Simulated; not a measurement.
**GaPH2 (singlet): PBE, r2SCAN, B97M-V, PBE0, B3LYP, wB97M-V over vertical spin and charge gaps and displaced geometries, cc-pVDZ**

Aim: run GaPH2 (singlet) with these functionals over vertical spin and charge gaps and displaced geometries, and hold them against the top wave-function level at the same points.

Computed with an electronic-structure code, Gaussian basis. Level: cc-pVDZ, all electrons in the functionals.

Plan: PBE, r2SCAN, B97M-V, PBE0, B3LYP, wB97M-V, at charge 0, singlet; charge 0, triplet; charge 1, doublet; displaced geometry v1; displaced geometry v2 (not every functional at every point).

26 further runs of the same task are left out: 10 for a known fault of the program, 5 that didn't finish, 11 set aside as unsound or not needed.

## Step 1: The geometry

The geometry is a PBE0/def2-TZVP stationary point (not a proven minimum). No spin-orbit coupling is included. The filled d shell of Ga may be among the frozen orbitals whatever the setting's name suggests; the logs give the count.

4 atoms, charge 0, spin multiplicity 1.

Atoms are counted from 1 here; the program's logs count them from 0.

Bond lengths: P1–Ga2 2.206 Å, Ga2–H3 1.566 Å, Ga2–H4 1.566 Å. Angles: P1–Ga2–H3 118.9°, P1–Ga2–H4 118.9°, H3–Ga2–H4 122.1°.

Geometry (Å):

```xyz
4

P     0.00000    0.00000    1.55557
Ga    0.00000    0.00000   -0.65033
H     0.00000   -1.37055   -1.40843
H     0.00000    1.37055   -1.40843
```

No dispersion term is added; B97M-V, wB97M-V hold VV10 nonlocal correlation. B3LYP takes the VWN-RPA correlation.

The geometry shown and the zero of energy belong to the point charge 0, singlet. The yardstick, UCCSD(T), and other wave-function levels (R restricted, U unrestricted, valence and pair active spaces) come from earlier runs.

## Step 2: PBE, charge 0, singlet

Input file in.yaml:

```yaml
crystal:
  periodic: [false, false, false]
  atoms:
    - {symbol: P, position_ang: [0.000000, 0.000000, 1.555575]}
    - {symbol: Ga, position_ang: [0.000000, 0.000000, -0.650327]}
    - {symbol: H, position_ang: [0.000000, -1.370553, -1.408428]}
    - {symbol: H, position_ang: [0.000000, 1.370553, -1.408428]}
basis:
  gaussian: {orbitals: cc-pVDZ}
magnetization: {spin_polarized: true, initial_magnetization: 0}
hamiltonian: {xc: {name: PBE}}
output: {orbitals: {seedname: orbitals}}
```

Command:

```
> dft run in.yaml --threads 1 --pin off --events-out ev --progress --plain --max-ram 2393MiB
```

The log of the run (excerpt; [...] marks lines left out):

```text
Functional definition: PBE
  name "PBE"
  cite "Perdew, Burke & Ernzerhof, Phys. Rev. Lett. 77, 3865 (1996) doi:10.1103/PhysRevLett.77.3865"
  parent pbe
[...]
600 factors; integrals over basis functions are off by at most 7.8e-4 eV
[...]
mean field -61683.67063790 eV, -2266.8330852491 hartree, gradient 4.8e-6 eV, S^2 0.880791; 14 other end points of the search recorded, 0 dependent functions left out
reference -61683.67067337 eV, -2266.8330865525 hartree; 24, 24 occupied and 31, 31 virtual orbitals, 600 factors
Total energy: -61683.67067337 eV, -2266.8330865525 hartree
```

Wall time 13 s (1 thread of Arm Neoverse V2, shared host).

From the report: ⟨S²⟩ of the determinant 0.881 (pure singlet: 0.00). The determinant is far from a pure spin state, so its energy mixes those of several spin states (harmless only where they are near-degenerate, as at dissociation).

## Step 3: PBE, charge 0, triplet

Edit in.yaml of step 2 so:

```diff
@@ -9,3 +9,3 @@
   gaussian: {orbitals: cc-pVDZ}
-magnetization: {spin_polarized: true, initial_magnetization: 0}
+magnetization: {spin_polarized: true, initial_magnetization: 2}
 hamiltonian: {xc: {name: PBE}}
```

Launched as before.

The log of the run (excerpt; [...] marks lines left out):

```text
Functional definition: PBE
  name "PBE"
  cite "Perdew, Burke & Ernzerhof, Phys. Rev. Lett. 77, 3865 (1996) doi:10.1103/PhysRevLett.77.3865"
  parent pbe
[...]
600 factors; integrals over basis functions are off by at most 7.8e-4 eV
[...]
mean field -61683.87202195 eV, -2266.8404859764 hartree, gradient 4.1e-5 eV, S^2 2.004214; 0 other end points of the search recorded, 0 dependent functions left out
reference -61683.87205864 eV, -2266.8404873249 hartree; 25, 23 occupied and 30, 32 virtual orbitals, 600 factors
Total energy: -61683.87205864 eV, -2266.8404873249 hartree
```

Run time: 1.5 s. Hardware: 1 thread of Arm Neoverse V2, shared host.

From the report: ⟨S²⟩ of the determinant 2.004 (pure triplet: 2.00).

From charge 0, singlet: -0.201 eV.

## Step 4: PBE, charge 1, doublet

Edit in.yaml of step 3 so:

```diff
@@ -9,3 +9,4 @@
   gaussian: {orbitals: cc-pVDZ}
-magnetization: {spin_polarized: true, initial_magnetization: 2}
+total_charge: 1
+magnetization: {spin_polarized: true, initial_magnetization: 1}
 hamiltonian: {xc: {name: PBE}}
```

Same command.

The log of the run (excerpt; [...] marks lines left out):

```text
Functional definition: PBE
  name "PBE"
  cite "Perdew, Burke & Ernzerhof, Phys. Rev. Lett. 77, 3865 (1996) doi:10.1103/PhysRevLett.77.3865"
  parent pbe
[...]
600 factors; integrals over basis functions are off by at most 7.8e-4 eV
[...]
mean field -61674.82822911 eV, -2266.5081327198 hartree, gradient 2.2e-6 eV, S^2 0.815018; 22 other end points of the search recorded, 0 dependent functions left out
reference -61674.82826492 eV, -2266.5081340357 hartree; 24, 23 occupied and 31, 32 virtual orbitals, 600 factors
Total energy: -61674.82826492 eV, -2266.5081340357 hartree
```

Run time: 16 s. Hardware: 1 thread of Arm Neoverse V2, shared host.

From the report: ⟨S²⟩ of the determinant 0.815 (pure doublet: 0.75).

From charge 0, singlet: +8.842 eV.

## Step 5: PBE, displaced geometry v1

Input file in.yaml:

```yaml
crystal:
  periodic: [false, false, false]
  atoms:
    - {symbol: P, position_ang: [0.000649, 0.010727, 1.563908]}
    - {symbol: Ga, position_ang: [-0.000184, -0.005416, -0.653147]}
    - {symbol: H, position_ang: [0.047780, -1.316659, -1.453861]}
    - {symbol: H, position_ang: [-0.054997, 1.361633, -1.424059]}
basis:
  gaussian: {orbitals: cc-pVDZ}
magnetization: {spin_polarized: true, initial_magnetization: 0}
hamiltonian: {xc: {name: PBE}}
output: {orbitals: {seedname: orbitals}}
```

Same command.

The log of the run (excerpt; [...] marks lines left out):

```text
Functional definition: PBE
  name "PBE"
  cite "Perdew, Burke & Ernzerhof, Phys. Rev. Lett. 77, 3865 (1996) doi:10.1103/PhysRevLett.77.3865"
  parent pbe
[...]
600 factors; integrals over basis functions are off by at most 7.9e-4 eV
[...]
mean field -61683.67322313 eV, -2266.8331802545 hartree, gradient 3.9e-6 eV, S^2 0.887478; 10 other end points of the search recorded, 0 dependent functions left out
reference -61683.67325862 eV, -2266.8331815590 hartree; 24, 24 occupied and 31, 31 virtual orbitals, 600 factors
Total energy: -61683.67325862 eV, -2266.8331815590 hartree
```

It took 6.5 s on 1 thread of Arm Neoverse V2, shared host.

From the report: ⟨S²⟩ of the determinant 0.887 (pure singlet: 0.00). The determinant is far from a pure spin state, so its energy mixes those of several spin states (harmless only where they are near-degenerate, as at dissociation).

From charge 0, singlet: -0.003 eV.

## Step 6: PBE, displaced geometry v2

Input file in.yaml:

```yaml
crystal:
  periodic: [false, false, false]
  atoms:
    - {symbol: P, position_ang: [0.112836, -0.004670, 1.547459]}
    - {symbol: Ga, position_ang: [-0.052038, 0.003704, -0.646849]}
    - {symbol: H, position_ang: [0.024582, -1.399273, -1.413131]}
    - {symbol: H, position_ang: [0.107691, 1.286564, -1.394917]}
basis:
  gaussian: {orbitals: cc-pVDZ}
magnetization: {spin_polarized: true, initial_magnetization: 0}
hamiltonian: {xc: {name: PBE}}
output: {orbitals: {seedname: orbitals}}
```

Same command.

The log of the run (excerpt; [...] marks lines left out):

```text
Functional definition: PBE
  name "PBE"
  cite "Perdew, Burke & Ernzerhof, Phys. Rev. Lett. 77, 3865 (1996) doi:10.1103/PhysRevLett.77.3865"
  parent pbe
[...]
600 factors; integrals over basis functions are off by at most 7.8e-4 eV
[...]
mean field -61683.58163623 eV, -2266.8298144982 hartree, gradient 5.0e-6 eV, S^2 0.875664; 10 other end points of the search recorded, 0 dependent functions left out
reference -61683.58167143 eV, -2266.8298157918 hartree; 24, 24 occupied and 31, 31 virtual orbitals, 600 factors
Total energy: -61683.58167143 eV, -2266.8298157918 hartree
```

Wall time 6 s (1 thread of Arm Neoverse V2, shared host).

From the report: ⟨S²⟩ of the determinant 0.876 (pure singlet: 0.00). The determinant is far from a pure spin state, so its energy mixes those of several spin states (harmless only where they are near-degenerate, as at dissociation).

From charge 0, singlet: +0.089 eV.

## Step 7: r2SCAN, charge 0, singlet

Input file in.yaml:

```yaml
crystal:
  periodic: [false, false, false]
  atoms:
    - {symbol: P, position_ang: [0.000000, 0.000000, 1.555575]}
    - {symbol: Ga, position_ang: [0.000000, 0.000000, -0.650327]}
    - {symbol: H, position_ang: [0.000000, -1.370553, -1.408428]}
    - {symbol: H, position_ang: [0.000000, 1.370553, -1.408428]}
basis:
  gaussian: {orbitals: cc-pVDZ}
magnetization: {spin_polarized: true, initial_magnetization: 0}
hamiltonian: {xc: {name: r2SCAN}}
```

Same command.

The log of the run (excerpt; [...] marks lines left out):

```text
Functional definition: r2SCAN
  name "r2SCAN"
  cite "Furness, Kaplan, Ning, Perdew & Sun, J. Phys. Chem. Lett. 11, 8208 (2020) doi:10.1021/acs.jpclett.0c02405"
  cite "Furness, Kaplan, Ning, Perdew & Sun, J. Phys. Chem. Lett. 11, 9248 (2020) doi:10.1021/acs.jpclett.0c03077"
  parent r2scan
[...]
600 factors; integrals over basis functions are off by at most 7.8e-4 eV
[...]
mean field -61695.05856815 eV, -2267.2515839669 hartree, gradient 3.9e-6 eV, S^2 0.935942; 10 other end points of the search recorded, 0 dependent functions left out
reference -61695.05858056 eV, -2267.2515844231 hartree; 24, 24 occupied and 31, 31 virtual orbitals, 600 factors
Total energy: -61695.05858056 eV, -2267.2515844231 hartree
```

Wall time 30 s (1 thread of Arm Neoverse V2, shared host).

From the report: ⟨S²⟩ of the determinant 0.936 (pure singlet: 0.00). The determinant is far from a pure spin state, so its energy mixes those of several spin states (harmless only where they are near-degenerate, as at dissociation).

## Step 8: r2SCAN, charge 0, triplet

Edit in.yaml of step 7 so:

```diff
@@ -9,3 +9,4 @@
   gaussian: {orbitals: cc-pVDZ}
-magnetization: {spin_polarized: true, initial_magnetization: 0}
+magnetization: {spin_polarized: true, initial_magnetization: 2}
 hamiltonian: {xc: {name: r2SCAN}}
+output: {forces: true}
```

Launched as before.

The log of the run:

```text
Functional definition: r2SCAN
  name "r2SCAN"
  cite "Furness, Kaplan, Ning, Perdew & Sun, J. Phys. Chem. Lett. 11, 8208 (2020) doi:10.1021/acs.jpclett.0c02405"
  cite "Furness, Kaplan, Ning, Perdew & Sun, J. Phys. Chem. Lett. 11, 9248 (2020) doi:10.1021/acs.jpclett.0c03077"
  parent r2scan
  parameter k0 = 0.174
  parameter k1 = 0.065
  parameter a1 = 4.9479
  exchange = r2scan_x(k0 = k0, k1 = k1, a1 = a1)
  correlation = r2scan_c
600 factors; integrals over basis functions are off by at most 7.8e-4 eV
mean field evaluation 1: about -61694.6747 eV, gradient 9.2e0 eV
mean field evaluation 2: about -61695.0944 eV, gradient 5.3e0 eV
mean field evaluation 4: about -61695.2725 eV, gradient 2.4e-1 eV
mean field evaluation 8: about -61695.2705 eV, gradient 9.4e-3 eV
mean field evaluation 16: about -61693.7805 eV, gradient 4.3e0 eV
mean field -61695.27049847 eV, -2267.2593722625 hartree, gradient 4.5e-5 eV, S^2 2.008411; 1 other end points of the search recorded, 0 dependent functions left out
the calculation of the forces begins
reference -61695.27051111 eV, -2267.2593727270 hartree; 25, 23 occupied and 30, 32 virtual orbitals, 600 factors
Total energy: -61695.27051111 eV, -2267.2593727270 hartree
Atom 0 at     0.000000     0.000000     1.555575 Å, force     0.000000     0.000000     1.498718 eV/Å
Atom 1 at     0.000000     0.000000    -0.650327 Å, force    -0.000000     0.000000    -1.303329 eV/Å
Atom 2 at     0.000000    -1.370553    -1.408428 Å, force    -0.000000     0.029731    -0.097695 eV/Å
Atom 3 at     0.000000     1.370553    -1.408428 Å, force    -0.000000    -0.029731    -0.097695 eV/Å
Dipole moment:    -0.000000     0.000000    -0.111877 e Å
```

Run time: 4.4 s. Hardware: 1 thread of Arm Neoverse V2, shared host.

From the report: ⟨S²⟩ of the determinant 2.008 (pure triplet: 2.00).

From charge 0, singlet: -0.212 eV.

## Step 9: r2SCAN, charge 1, doublet

Edit in.yaml of step 8 so:

```diff
@@ -9,4 +9,4 @@
   gaussian: {orbitals: cc-pVDZ}
-magnetization: {spin_polarized: true, initial_magnetization: 2}
+total_charge: 1
+magnetization: {spin_polarized: true, initial_magnetization: 1}
 hamiltonian: {xc: {name: r2SCAN}}
-output: {forces: true}
```

The command is unchanged.

The log of the run (excerpt; [...] marks lines left out):

```text
Functional definition: r2SCAN
  name "r2SCAN"
  cite "Furness, Kaplan, Ning, Perdew & Sun, J. Phys. Chem. Lett. 11, 8208 (2020) doi:10.1021/acs.jpclett.0c02405"
  cite "Furness, Kaplan, Ning, Perdew & Sun, J. Phys. Chem. Lett. 11, 9248 (2020) doi:10.1021/acs.jpclett.0c03077"
  parent r2scan
[...]
600 factors; integrals over basis functions are off by at most 7.8e-4 eV
[...]
mean field -61685.99408015 eV, -2266.9184701769 hartree, gradient 2.7e-5 eV, S^2 1.152478; 20 other end points of the search recorded, 0 dependent functions left out
reference -61685.99409290 eV, -2266.9184706455 hartree; 24, 23 occupied and 31, 32 virtual orbitals, 600 factors
Total energy: -61685.99409290 eV, -2266.9184706455 hartree
```

It took 37 s on 1 thread of Arm Neoverse V2, shared host.

From the report: ⟨S²⟩ of the determinant 1.152 (pure doublet: 0.75).

From charge 0, singlet: +9.064 eV.

## Step 10: r2SCAN, displaced geometry v1

Input file in.yaml:

```yaml
crystal:
  periodic: [false, false, false]
  atoms:
    - {symbol: P, position_ang: [0.000649, 0.010727, 1.563908]}
    - {symbol: Ga, position_ang: [-0.000184, -0.005416, -0.653147]}
    - {symbol: H, position_ang: [0.047780, -1.316659, -1.453861]}
    - {symbol: H, position_ang: [-0.054997, 1.361633, -1.424059]}
basis:
  gaussian: {orbitals: cc-pVDZ}
magnetization: {spin_polarized: true, initial_magnetization: 0}
hamiltonian: {xc: {name: r2SCAN}}
output: {forces: true}
```

Launched as before.

The log of the run:

```text
Functional definition: r2SCAN
  name "r2SCAN"
  cite "Furness, Kaplan, Ning, Perdew & Sun, J. Phys. Chem. Lett. 11, 8208 (2020) doi:10.1021/acs.jpclett.0c02405"
  cite "Furness, Kaplan, Ning, Perdew & Sun, J. Phys. Chem. Lett. 11, 9248 (2020) doi:10.1021/acs.jpclett.0c03077"
  parent r2scan
  parameter k0 = 0.174
  parameter k1 = 0.065
  parameter a1 = 4.9479
  exchange = r2scan_x(k0 = k0, k1 = k1, a1 = a1)
  correlation = r2scan_c
600 factors; integrals over basis functions are off by at most 7.9e-4 eV
mean field evaluation 1: about -61693.8551 eV, gradient 8.6e0 eV
mean field evaluation 2: about -61693.2706 eV, gradient 1.0e1 eV
mean field evaluation 4: about -61694.4195 eV, gradient 8.5e-1 eV
mean field evaluation 8: about -61694.4232 eV, gradient 1.1e-2 eV
mean field evaluation 16: about -61694.4232 eV, gradient 1.5e-5 eV
mean field evaluation 32: about -61695.0659 eV, gradient 1.2e-5 eV
mean field -61695.06592836 eV, -2267.2518544496 hartree, gradient 2.4e-6 eV, S^2 0.940394; 7 other end points of the search recorded, 0 dependent functions left out
the calculation of the forces begins
reference -61695.06594081 eV, -2267.2518549071 hartree; 24, 24 occupied and 31, 31 virtual orbitals, 600 factors
Total energy: -61695.06594081 eV, -2267.2518549071 hartree
Atom 0 at     0.000649     0.010727     1.563908 Å, force     0.001951    -0.002905     0.897012 eV/Å
Atom 1 at    -0.000184    -0.005416    -0.653147 Å, force    -0.019835     0.391947    -0.700964 eV/Å
Atom 2 at     0.047780    -1.316659    -1.453861 Å, force     0.015503    -0.373267    -0.208389 eV/Å
Atom 3 at    -0.054997     1.361633    -1.424059 Å, force     0.002382    -0.015776     0.012341 eV/Å
Dipole moment:     0.001368    -0.018735    -0.093347 e Å
```

Wall time 15 s (1 thread of Arm Neoverse V2, shared host).

From the report: ⟨S²⟩ of the determinant 0.940 (pure singlet: 0.00). The determinant is far from a pure spin state, so its energy mixes those of several spin states (harmless only where they are near-degenerate, as at dissociation).

From charge 0, singlet: -0.007 eV.

## Step 11: r2SCAN, displaced geometry v2

Input file in.yaml:

```yaml
crystal:
  periodic: [false, false, false]
  atoms:
    - {symbol: P, position_ang: [0.112836, -0.004670, 1.547459]}
    - {symbol: Ga, position_ang: [-0.052038, 0.003704, -0.646849]}
    - {symbol: H, position_ang: [0.024582, -1.399273, -1.413131]}
    - {symbol: H, position_ang: [0.107691, 1.286564, -1.394917]}
basis:
  gaussian: {orbitals: cc-pVDZ}
magnetization: {spin_polarized: true, initial_magnetization: 0}
hamiltonian: {xc: {name: r2SCAN}}
output: {forces: true}
```

Same command.

The log of the run:

```text
Functional definition: r2SCAN
  name "r2SCAN"
  cite "Furness, Kaplan, Ning, Perdew & Sun, J. Phys. Chem. Lett. 11, 8208 (2020) doi:10.1021/acs.jpclett.0c02405"
  cite "Furness, Kaplan, Ning, Perdew & Sun, J. Phys. Chem. Lett. 11, 9248 (2020) doi:10.1021/acs.jpclett.0c03077"
  parent r2scan
  parameter k0 = 0.174
  parameter k1 = 0.065
  parameter a1 = 4.9479
  exchange = r2scan_x(k0 = k0, k1 = k1, a1 = a1)
  correlation = r2scan_c
600 factors; integrals over basis functions are off by at most 7.8e-4 eV
mean field evaluation 1: about -61693.7831 eV, gradient 8.7e0 eV
mean field evaluation 2: about -61693.3357 eV, gradient 9.6e0 eV
mean field evaluation 4: about -61694.3565 eV, gradient 8.3e-1 eV
mean field evaluation 8: about -61694.3587 eV, gradient 1.6e-2 eV
mean field evaluation 16: about -61694.3587 eV, gradient 2.9e-5 eV
mean field evaluation 32: about -61694.9761 eV, gradient 7.3e-6 eV
mean field -61694.97607902 eV, -2267.2485525472 hartree, gradient 6.1e-7 eV, S^2 0.933011; 7 other end points of the search recorded, 0 dependent functions left out
the calculation of the forces begins
reference -61694.97609148 eV, -2267.2485530052 hartree; 24, 24 occupied and 31, 31 virtual orbitals, 600 factors
Total energy: -61694.97609148 eV, -2267.2485530052 hartree
Atom 0 at     0.112836    -0.004670     1.547459 Å, force    -0.038290    -0.022263     1.147761 eV/Å
Atom 1 at    -0.052038     0.003704    -0.646849 Å, force     0.277350    -1.334295    -0.662174 eV/Å
Atom 2 at     0.024582    -1.399273    -1.413131 Å, force    -0.182106     0.364138     0.162977 eV/Å
Atom 3 at     0.107691     1.286564    -1.394917 Å, force    -0.056954     0.992420    -0.648564 eV/Å
Dipole moment:    -0.074606     0.038658    -0.103114 e Å
```

Wall time 18 s (1 thread of Arm Neoverse V2, shared host).

From the report: ⟨S²⟩ of the determinant 0.933 (pure singlet: 0.00). The determinant is far from a pure spin state, so its energy mixes those of several spin states (harmless only where they are near-degenerate, as at dissociation).

From charge 0, singlet: +0.082 eV.

## Step 12: B97M-V, charge 0, singlet

Input file in.yaml:

```yaml
crystal:
  periodic: [false, false, false]
  atoms:
    - {symbol: P, position_ang: [0.000000, 0.000000, 1.555575]}
    - {symbol: Ga, position_ang: [0.000000, 0.000000, -0.650327]}
    - {symbol: H, position_ang: [0.000000, -1.370553, -1.408428]}
    - {symbol: H, position_ang: [0.000000, 1.370553, -1.408428]}
basis:
  gaussian: {orbitals: cc-pVDZ}
magnetization: {spin_polarized: true, initial_magnetization: 0}
hamiltonian: {xc: {name: B97M-V}}
```

The command is unchanged.

The log of the run (excerpt; [...] marks lines left out):

```text
Functional definition: B97M-V
  name "B97M-V"
  cite "Mardirossian & Head-Gordon, J. Chem. Phys. 142, 074111 (2015) doi:10.1063/1.4907719"
  cite "Becke, J. Chem. Phys. 107, 8554 (1997) doi:10.1063/1.475007"
  cite "Vydrov & Van Voorhis, J. Chem. Phys. 133, 244103 (2010) doi:10.1063/1.3521275"
  # Of w^i u^j: cxij and so on, Table III.
[...]
  gx(w, u) = cx00 + cx01*u + cx02*u^2 + (cx10 + cx11*u)*w
[...]
      + integral(e_c_pw_mod_opposite_spin*gos(b97_w_opposite, b97_u_opposite)) + vv10(b, c)
600 factors; integrals over basis functions are off by at most 7.8e-4 eV
[...]
mean field -61683.67020264 eV, -2266.8330692536 hartree, gradient 1.2e-5 eV, S^2 0.857308; 12 other end points of the search recorded, 0 dependent functions left out
reference -61683.67025332 eV, -2266.8330711162 hartree; 24, 24 occupied and 31, 31 virtual orbitals, 600 factors
Total energy: -61683.67025332 eV, -2266.8330711162 hartree
```

It took 44 s on 1 thread of Arm Neoverse V2, shared host.

From the report: ⟨S²⟩ of the determinant 0.857 (pure singlet: 0.00). The determinant is far from a pure spin state, so its energy mixes those of several spin states (harmless only where they are near-degenerate, as at dissociation).

## Step 13: B97M-V, displaced geometry v2

Input file in.yaml:

```yaml
crystal:
  periodic: [false, false, false]
  atoms:
    - {symbol: P, position_ang: [0.112836, -0.004670, 1.547459]}
    - {symbol: Ga, position_ang: [-0.052038, 0.003704, -0.646849]}
    - {symbol: H, position_ang: [0.024582, -1.399273, -1.413131]}
    - {symbol: H, position_ang: [0.107691, 1.286564, -1.394917]}
basis:
  gaussian: {orbitals: cc-pVDZ}
magnetization: {spin_polarized: true, initial_magnetization: 0}
hamiltonian: {xc: {name: B97M-V}}
```

Same command.

The log of the run (excerpt; [...] marks lines left out):

```text
Functional definition: B97M-V
  name "B97M-V"
  cite "Mardirossian & Head-Gordon, J. Chem. Phys. 142, 074111 (2015) doi:10.1063/1.4907719"
  cite "Becke, J. Chem. Phys. 107, 8554 (1997) doi:10.1063/1.475007"
  cite "Vydrov & Van Voorhis, J. Chem. Phys. 133, 244103 (2010) doi:10.1063/1.3521275"
  # Of w^i u^j: cxij and so on, Table III.
[...]
  gx(w, u) = cx00 + cx01*u + cx02*u^2 + (cx10 + cx11*u)*w
[...]
      + integral(e_c_pw_mod_opposite_spin*gos(b97_w_opposite, b97_u_opposite)) + vv10(b, c)
600 factors; integrals over basis functions are off by at most 7.8e-4 eV
[...]
mean field -61683.58416982 eV, -2266.8299076060 hartree, gradient 1.3e-5 eV, S^2 0.852425; 9 other end points of the search recorded, 0 dependent functions left out
reference -61683.58422053 eV, -2266.8299094696 hartree; 24, 24 occupied and 31, 31 virtual orbitals, 600 factors
Total energy: -61683.58422053 eV, -2266.8299094696 hartree
```

Run time: 21 s. Hardware: 1 thread of Arm Neoverse V2, shared host.

From the report: ⟨S²⟩ of the determinant 0.852 (pure singlet: 0.00). The determinant is far from a pure spin state, so its energy mixes those of several spin states (harmless only where they are near-degenerate, as at dissociation).

From charge 0, singlet: +0.086 eV.

[end of part 1 of 3]
